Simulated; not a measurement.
# Cu3Pd: response to strain, part 2 of 2

Aim: deform Cu3Pd (equal xy, yz and zx engineering shear strains of +1 %) and compute stress, forces and field gradients with LAPW, PAW and all-electron datasets made for the crystal.

DFT PBEsol; a database cell (COD). «Crystal datasets» are all-electron PAW datasets made for this crystal. The steps go on from the part before.

### 5 All-electron PAW on datasets made for the crystal

Contents of input.yaml:

```yaml
crystal:
  lattice:
    - [3.697, 0.018485, 0.018485]
    - [0.018485, 3.697, 0.018485]
    - [0.018295, 0.018295, 3.659]
  atoms:
    - { symbol: Cu, position: [0.0, 0.5, 0.5] }
    - { symbol: Cu, position: [0.5, 0.0, 0.5] }
    - { symbol: Cu, position: [0.5, 0.5, 0.0] }
    - { symbol: Pd, position: [0.0, 0.0, 0.0] }
kpoints:
  mp_grid: { grid: [11, 11, 11] }
scf:
  occupations: { method: fermi_dirac, width: 0.05 }
hamiltonian:
  xc: pbesol
  pseudopotentials: { kind: all_electron, datasets: crystal }
output:
  forces: true
  stress: true
  eigenvalues: true
  efg: { contact_densities: true }
```

The run is started by

```
$ dft run input.yaml --threads 1 --pin off --max-ram 4096MiB --backend cpu --events-out ev --progress --plain --runs-dir out
```

The log of the run:

```text
hamiltonian.pseudopotentials.datasets: crystal makes datasets for this crystal and solves the spheres of its atoms anew in each pass: cutoff 300.0 eV, the density's 1200.0 eV; for an error of 0.50 meV an atom under PBE, 2.0 meV for the cell; an energy difference from a run of another recipe may be off by several times the error for the cell, under r2SCAN by more, where some 0.1 meV an atom stays at smaller errors; Cu in spheres of 1.270 Å, 11 of its electrons in bands, 8 on its site; Pd in spheres of 1.312 Å, 10 of its electrons in bands, 8 on its site; only band paths and densities of states list, in semicore columns, the levels of the semicore shells that are solved separately: 3s of Cu, 3p of Cu, 4s of Pd, 4p of Pd
Pd: output.efg is read without spin–orbit coupling, which moves field gradients at and beside such atoms by some per cent and up to a factor of two; PAW files take it under magnetization.noncollinear and magnetization.spin_orbit
Engine: dft
Pseudopotentials: kind: all_electron
Pseudopotential: Cu, paw, valence charge 19, recommended cutoff 300 eV (normal), Koelling and Harmon's equation, gaussian nucleus
Pseudopotential: Pd, paw, valence charge 18, recommended cutoff 300 eV (normal), Koelling and Harmon's equation, gaussian nucleus
Functional definition: PBEsol
  exchange = pbesol_x
  correlation = pbesol_c
Crystal: 4 atoms, lattice volume = 50.007 Å³
Basis set: ecut = 300 eV, 605 PW (Γ), exchange–correlation on 48×48×48 points (8 copies of the dense FFT grid, shifted against one another)
Bands: 26, of which v1, the nominal top of the filled ones, is band 22 counted from 1 (21 counted from 0)
Symmetry: 4 space group operations
Space group: C2/m (ITA 12), of the structure as read, at distance tolerance 3.7e-5 Å
k-points: 366 of 1331
Non-local potential: Cu, projectors of the file, l = 0: 1, l = 1: 1, l = 2: 2
Non-local potential: Pd, projectors of the file, l = 0: 1, l = 1: 1, l = 2: 2
PAW form: soft (Blöchl's): semilocal exchange-correlation on the pseudo side does not see the compensation charge
PAW one-centre angular grid: Cu, 590 points (default); XC on its mesh's 1899 points in the sphere
PAW one-centre angular grid: Pd, 590 points (default); XC on its mesh's 1861 points in the sphere
Initial density: superposition of atomic densities (neutral atoms: chi_scale 0, normalization atom)
Initial wavefunctions: pseudopotential atomic-orbital guess
Functional: x = pbesol(κ = 0.804, μ = 0.12345679012345678), c = pbesol(β = 0.046)
iter 1 solved again at ethr=3.60e-2 eV; its pass at ethr=1.00e-1 eV (dr2=1.55e1 eV) is discarded
SCF iter   1: F=—  HF=-272237.951849 eV  |F-HF|=—  |Δ(HF+E_count)|=         —  Δρ=1.89e-1  dr2=1.56e1  ethr=3.60e-2  ⟨swp⟩=2.0  Hψ=48414  notcnv=0
preconditioner: auto → Kerker (q_TF=auto, 2.661 Å⁻¹)  [metal: Δε(μ)=0.000 eV  Ē_g=6.565 eV  σ=0.050 eV  W_gap=0.00  n_scr=18 (ndim 8)  ℏωp=34.4 eV  f_vac=0.000  D(μ)=2.10/eV (n_scr^D=18)]
SCF iter   2: F=—  HF=-272238.397595 eV  |F-HF|=—  |Δ(HF+E_count)|=   4.46e-1  Δρ=1.15e-1  dr2=7.83e0  ethr=3.60e-2  ⟨swp⟩=3.1  Hψ=27130  notcnv=0  defer=3
SCF iter   3: F=—  HF=-272234.930906 eV  |F-HF|=—  |Δ(HF+E_count)|=    3.47e0  Δρ=5.36e-2  dr2=1.36e0  ethr=1.82e-2  ⟨swp⟩=3.0  Hψ=24690  notcnv=0  defer=2
SCF iter   4: F=—  HF=-272234.546965 eV  |F-HF|=—  |Δ(HF+E_count)|=   3.84e-1  Δρ=2.07e-2  dr2=2.38e-1  ethr=3.16e-3  ⟨swp⟩=2.0  Hψ=19040  notcnv=0
SCF iter   5: F=—  HF=-272234.532860 eV  |F-HF|=—  |Δ(HF+E_count)|=   1.41e-2  Δρ=1.02e-2  dr2=3.15e-2  ethr=5.54e-4  ⟨swp⟩=3.1  Hψ=23897  notcnv=0  defer=11
SCF iter   6: F=—  HF=-272234.550322 eV  |F-HF|=—  |Δ(HF+E_count)|=   1.75e-2  Δρ=6.18e-3  dr2=1.62e-2  ethr=7.34e-5  ⟨swp⟩=3.0  Hψ=20033  notcnv=0  defer=7
SCF iter   7: F=—  HF=-272234.550335 eV  |F-HF|=—  |Δ(HF+E_count)|=   1.32e-5  Δρ=4.37e-3  dr2=9.78e-3  ethr=3.78e-5  ⟨swp⟩=3.0  Hψ=22185  notcnv=0  defer=2
iter 8 solved again at ethr=1.68e-6 eV; its pass at ethr=2.27e-5 eV (dr2=7.24e-4 eV) is discarded
SCF iter   8: F=—  HF=-272234.551943 eV  |F-HF|=—  |Δ(HF+E_count)|=   1.61e-3  Δρ=1.20e-3  dr2=7.10e-4  ethr=1.68e-6  ⟨swp⟩=2.1  Hψ=37824  notcnv=0  defer=1
SCF iter   9: F=—  HF=-272234.551829 eV  |F-HF|=—  |Δ(HF+E_count)|=   1.13e-4  Δρ=4.50e-4  dr2=9.35e-5  ethr=1.65e-6  ⟨swp⟩=2.0  Hψ=17487  notcnv=0  defer=1
SCF iter  10: F=—  HF=-272234.551814 eV  |F-HF|=—  |Δ(HF+E_count)|=   1.51e-5  Δρ=2.88e-4  dr2=6.33e-5  ethr=2.17e-7  ⟨swp⟩=3.0  Hψ=21610  notcnv=0
SCF iter  11: F=—  HF=-272234.551811 eV  |F-HF|=—  |Δ(HF+E_count)|=   2.79e-6  Δρ=1.57e-4  dr2=1.45e-5  ethr=1.47e-7  ⟨swp⟩=2.0  Hψ=17492  notcnv=0
SCF iter  12: F=—  HF=-272234.551808 eV  |F-HF|=—  |Δ(HF+E_count)|=   3.24e-6  Δρ=5.30e-5  dr2=1.65e-6  ethr=3.38e-8  ⟨swp⟩=3.0  Hψ=22496  notcnv=0
SCF iter  13: F=—  HF=-272234.551808 eV  |F-HF|=—  |Δ(HF+E_count)|=   2.23e-7  Δρ=1.69e-5  dr2=1.50e-7  ethr=3.83e-9  ⟨swp⟩=2.0  Hψ=17494  notcnv=0
SCF iter  14: F=-272234.551808 eV  HF=-272234.551808 eV  |F-HF|=2.31e-8  |Δ(HF+E_count)|=   3.30e-8  Δρ=5.68e-6  dr2=1.96e-8  ethr=3.49e-10  ⟨swp⟩=2.9  Hψ=18139  notcnv=0
SCF 1 converged in 14 iterations: F = -272234.551813 eV  dr2 = 1.96e-8
  Residual-converged pass: ⟨swp⟩=3.2  Hψ=24480  notcnv=0  max |occ|·‖R‖ = 6.6e-6 eV (tolerance 6.7e-6 eV)  dr2=1.82e-8  dr2_onsite=1.17e-8  max |Δocc| = 7.5e-10
SCF converged after 14 iterations
Free energy (F): -272234.551813 eV
Harris-Foulkes:  -272234.551813 eV  (|F-HF|=2.31e-8)
Internal energy: -272234.538528 eV  (E = F + TS)
E sigma→0 (E₀):  -272234.545171 eV
Entropy (-TS):   -0.013285 eV (-3.321 meV/atom)
Past the cutoff: the bands carry plane waves up to 1.75 times it, of which those up to 1.5 times it add -0.000555 eV an atom, each by itself; the spheres take 0.000309 eV an atom off the energy for waves past 1.75 times it
By the cutoff:   a pressure is off by up to 0.009 GPa (1.2 times the spheres' own share and the shells' term, over an atom's volume, and 0.004 GPa: a bound that held against runs at twice the plane waves)
Past the cutoffs: a stress includes 0.0018 GPa for waves and charges beyond them, in addition to the slope of what the spheres take
In the spheres:  the bands' charges fall short by 3.3e-7 e at most (sound up to 1e-3), those of shells solved beside the bands by 5.8e-7 e (sound up to 5e-4)
Fermi energy:    17.791756 eV
--- Per-component energies (eV) ---
  The terms above E_closure are by the made datasets' own strengths, without shells solved beside the bands.
--- Forces (eV/Å), atoms counted from 1 ---
  atom   1  Cu     0.00000000     0.00000000     0.00000000
  atom   2  Cu    -0.00000000     0.00000000     0.00000000
  atom   3  Cu     0.00000000     0.00000000     0.00000000
  atom   4  Pd     0.00000000     0.00000000    -0.00000000
  max |Σ_I F_I| component: 3.79e-29 eV/Å
--- Stress (GPa, compression-positive) ---
       -4.166846      -0.730861      -0.805710
       -0.730861      -4.166846      -0.805710
       -0.805710      -0.805710      -3.579361
  P = ⅓ Tr σ = -3.9710 GPa (-39.710 kbar)
  It holds what live shells' own plane waves past their cutoff add
--- PAW observables at the nuclei: V_zz in 10²¹ V/m², potentials from the cell's mean, atoms counted from 1 ---
  atom   1  Cu V_zz =    +2.582699   η = 0.0499   by run symmetry: allowed
            electrostatic potential = -3761.696120 V   contact ρ = 147325.137903 e/Å³
  atom   2  Cu V_zz =    +2.582699   η = 0.0499   by run symmetry: allowed
            electrostatic potential = -3761.696120 V   contact ρ = 147325.137903 e/Å³
  atom   3  Cu V_zz =    +2.524201   η = 0.0451   by run symmetry: allowed
            electrostatic potential = -3761.679751 V   contact ρ = 147324.987274 e/Å³
  atom   4  Pd V_zz =    -0.076815   η = 0.4207   by run symmetry: allowed
            electrostatic potential = -7250.049705 V   contact ρ = 864354.555578 e/Å³
--- Band table (eV; the first three rows and the last of 366) ---
  k-point 0: bands = ["9.0973", "12.6336", "12.6390", "13.3825", "13.3868", "13.3940", "13.5090", "15.0722", "15.1443", "15.1889", "16.0188", "16.0666", "16.5247", "16.6386", "16.6557", "16.6558", "16.9895", "16.9988", "17.3862", "17.4310", "17.4374", "19.7508", "19.7735", "19.9773", "26.0189"]
  k-point 1: bands = ["9.1997", "12.6824", "12.6832", "13.4134", "13.4204", "13.4276", "13.5393", "15.0857", "15.1671", "15.1702", "16.0295", "16.0380", "16.4973", "16.5436", "16.5462", "16.6385", "16.9456", "16.9567", "17.2378", "17.2396", "17.3843", "19.4481", "20.0928", "20.1127", "26.0326"]
  k-point 2: bands = ["9.5027", "12.7840", "12.8237", "13.5023", "13.5209", "13.5292", "13.6297", "15.0303", "15.2012", "15.2477", "15.9560", "16.0595", "16.2014", "16.2028", "16.4184", "16.6385", "16.7819", "16.8671", "16.8971", "16.9089", "17.3781", "18.3359", "20.8820", "20.9010", "25.9802"]
  k-point 365: bands = ["12.4951", "12.5211", "12.5446", "13.5320", "14.8657", "14.9317", "15.0386", "15.0909", "15.1351", "15.1493", "15.2000", "15.2272", "16.3217", "16.3658", "16.3754", "16.5220", "16.8368", "16.8844", "16.9427", "16.9528", "17.1934", "17.6534", "17.9083", "17.9878", "22.6417"]
```

It took 84 s on 1 thread of Intel Xeon 6975P-C (Granite Rapids), shared host; peak memory 1.9 GiB.

In short: pressure -3.97 GPa; no gap; Vzz Cu1 2.58 (η = 0.05), Cu3 2.52 (η = 0.05), Pd4 -0.08 (η = 0.42) (10²¹ V/m²).

### 6 Side by side

Stress (GPa, compression positive):

```csv
method,xx,yy,zz,yz,xz,xy
LAPW,-4.17,-4.17,-3.58,-0.81,-0.81,-0.73
PAW,-4.16,-4.16,-3.57,-0.81,-0.81,-0.73
crystal datasets,-4.17,-4.17,-3.58,-0.81,-0.81,-0.73
```

```
          method  pressure (GPa)  Vzz Cu1 (10²¹ V/m²)  Vzz Cu3 (10²¹ V/m²)  Vzz Pd4 (10²¹ V/m²)  SCF cycles, by the record's count
            LAPW           -3.97                    –                    –                    –                                 14
             PAW           -3.96                 2.54                 2.49                -0.07                                  7
crystal datasets           -3.97                 2.58                 2.52                -0.08                                 14
```

### 7 What came out

This closing draws on all 2 parts.

| quantity | value |
| --- | --- |
| pressure | LAPW -3.97, PAW -3.96, crystal datasets -3.97 GPa |
| largest shear or deviatoric stress (LAPW) | 0.81 GPa |

The largest part of the stress beyond the pressure is 0.81 GPa in size; the atoms are carried along and not relaxed. No run of the undeformed cell stands beside it, so pressure and stress hold what the given cell had before the change, as far as its symmetry allows. PAW: stress within 0.02 GPa of LAPW. Crystal datasets: stress within 0.01 GPa of LAPW.
